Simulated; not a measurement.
# The first electron to leave Te⁶⁺

Te⁶⁺ stands in [Kr] 4d10. From which sub-shell is an electron easiest to take? Each removal is a run of its own. The parent's configuration is the lowest that an earlier search found at this level.

The numbers are computed with a radial shooting solver on a logarithmic mesh, Libxc functionals (Dirac Kohn-Sham, PBE, spin-unpolarised, spherical densities, finite nucleus), except any that are marked as measured or tabulated.

**What was measured.**

From NIST: ionisation energy of Te⁶⁺ 124.2 ± 0.06 eV.

How close the calculation comes is told at the end.

### Step 1. The atom as given

```
element            : tellurium (Z = 52)
charge             : +6
electrons          : 46
configuration      : [Kr] 4d10
nuclear rms radius : 4.7423 fm
```

In the logs a row gives level, spin channel, occupation and eigenvalue; Etot, Ekin, Encl (electron-nucleus), Eh (Hartree) and Exc are energies, all in hartree; err is the last residual, it the number of iterations.

A shell typed twice in an input gives the lower j, then the higher j.

### Step 2. The parent, Te⁶⁺

From an earlier run at this level the parent has E = -6788.458515 hartree and these outer levels (eV):

```
level  occupation  energy (eV)
3p3/2           4      -861.52
3d3/2           4      -639.92
3d5/2           6      -629.22
4s1/2           2      -237.29
4p1/2           2      -193.99
4p3/2           4      -184.19
4d3/2           4      -114.62
4d5/2           6      -113.09
```

### Step 3. Remove 4d5/2: [Kr] 4d(3/2: 4, 5/2: 5)

The run's settings:

```text
Z 52
configuration [Kr] 4d4 4d5
relativity Dirac
functional pbe,pbe
spin unpolarised
j_filling energy
nucleus finite rms 4.7423 fm
c 137.035999084
```

Output:

```text
1s1/2   1   2.0000       -1165.16962097
2s1/2   1   2.0000        -181.74960081
2p1/2   1   2.0000        -170.52662623
2p3/2   1   4.0000        -160.43809733
3s1/2   1   2.0000         -39.09145155
3p1/2   1   2.0000         -34.47641895
3p3/2   1   4.0000         -32.59406996
3d3/2   1   4.0000         -24.45521163
3d5/2   1   6.0000         -24.06136572
4s1/2   1   2.0000          -9.57845732
4p1/2   1   2.0000          -7.97710309
4p3/2   1   4.0000          -7.60930950
4d3/2   1   4.0000          -5.01972310
4d5/2   1   5.0000          -4.96049408
Etot -6783.903209142048
Ekin 7174.572879036602
Encl -16315.401049884109
Eh 2529.907282887761
Exc -172.98232118230143
err 7.84757651879875e-09
it 14
```

E − E(parent) = 123.96 eV.

### Step 4. Remove 4d3/2: [Kr] 4d(3/2: 3, 5/2: 6)

Input: that of step 3 with these lines changed.

```diff
@@ -1,3 +1,3 @@
 Z 52
-configuration [Kr] 4d4 4d5
+configuration [Kr] 4d3 4d6
 relativity Dirac
```

Output:

```text
1s1/2   1   2.0000       -1165.17921668
2s1/2   1   2.0000        -181.75788260
2p1/2   1   2.0000        -170.53530063
2p3/2   1   4.0000        -160.44667020
3s1/2   1   2.0000         -39.09802654
3p1/2   1   2.0000         -34.48302523
3p3/2   1   4.0000         -32.60063747
3d3/2   1   4.0000         -24.46181611
3d5/2   1   6.0000         -24.06794989
4s1/2   1   2.0000          -9.58231979
4p1/2   1   2.0000          -7.98077785
4p3/2   1   4.0000          -7.61282441
4d3/2   1   3.0000          -5.02276134
4d5/2   1   6.0000          -4.96348390
Etot -6783.843955912985
Ekin 7174.396145782655
Encl -16314.90860011446
Eh 2529.6419707451723
Exc -172.97347232635167
err 7.838951088071668e-09
it 14
```

E − E(parent) = 125.57 eV.

### Step 5. Remove 4p3/2: [Ar] 3d10 4s2 4p(1/2: 2, 3/2: 3) 4d10

Input: that of step 4 with these lines changed.

```diff
@@ -1,3 +1,3 @@
 Z 52
-configuration [Kr] 4d3 4d6
+configuration [Ar] 3d10 4s2 4p2 4p3 4d10
 relativity Dirac
```

Output:

```text
1s1/2   1   2.0000       -1165.31603394
2s1/2   1   2.0000        -181.82845915
2p1/2   1   2.0000        -170.61336763
2p3/2   1   4.0000        -160.52227803
3s1/2   1   2.0000         -39.16590005
3p1/2   1   2.0000         -34.55149663
3p3/2   1   4.0000         -32.66878027
3d3/2   1   4.0000         -24.52678304
3d5/2   1   6.0000         -24.13290205
4s1/2   1   2.0000          -9.62343567
4p1/2   1   2.0000          -8.02015440
4p3/2   1   3.0000          -7.65059823
4d3/2   1   4.0000          -5.05539801
4d5/2   1   6.0000          -4.99564950
Etot -6781.251312253021
Ekin 7171.744031511645
Encl -16307.097297624183
Eh 2526.9314486061376
Exc -172.82949474661928
err 7.812447526867357e-09
it 14
```

E − E(parent) = 196.12 eV.

### Step 6. Remove 4p1/2: [Ar] 3d10 4s2 4p(1/2: 1, 3/2: 4) 4d10

Input: that of step 5 with these lines changed.

```diff
@@ -1,3 +1,3 @@
 Z 52
-configuration [Ar] 3d10 4s2 4p2 4p3 4d10
+configuration [Ar] 3d10 4s2 4p1 4p4 4d10
 relativity Dirac
```

Output:

```text
1s1/2   1   2.0000       -1165.35332012
2s1/2   1   2.0000        -181.85472759
2p1/2   1   2.0000        -170.64025452
2p3/2   1   4.0000        -160.54882011
3s1/2   1   2.0000         -39.18853162
3p1/2   1   2.0000         -34.57419753
3p3/2   1   4.0000         -32.69126954
3d3/2   1   4.0000         -24.54933839
3d5/2   1   6.0000         -24.15539711
4s1/2   1   2.0000          -9.63423447
4p1/2   1   1.0000          -8.03030198
4p3/2   1   4.0000          -7.66019384
4d3/2   1   4.0000          -5.06341026
4d5/2   1   6.0000          -5.00350393
Etot -6780.881480037707
Ekin 7170.557595213626
Encl -16304.713236647183
Eh 2526.0794876525974
Exc -172.80532625674766
err 7.834660938697886e-09
it 14
```

E − E(parent) = 206.18 eV.

### Step 7. All runs together

```csv
case,final configuration,Δ-SCF (eV),−ε of the level emptied (eV)
remove 4d5/2,"[Kr] 4d(3/2: 4, 5/2: 5)",123.96,113.09
remove 4d3/2,"[Kr] 4d(3/2: 3, 5/2: 6)",125.57,114.62
remove 4p3/2,"[Ar] 3d10 4s2 4p(1/2: 2, 3/2: 3) 4d10",196.12,184.19
remove 4p1/2,"[Ar] 3d10 4s2 4p(1/2: 1, 3/2: 4) 4d10",206.18,193.99
```

**Reading.** The 4d5/2 electron leaves first, at 123.96 eV; the next cheapest, 4d3/2, costs 125.57 eV. 4d5/2 is also the highest occupied level of the parent. NIST lists 124.2 eV (measured), between the same two configurations. Spin polarisation and multiplet splitting are left out, so open shells lie too high by an amount that depends on their filling.

Timing: 5 timed runs behind this took 0.14 s of wall time each, on one thread (processor not recorded).
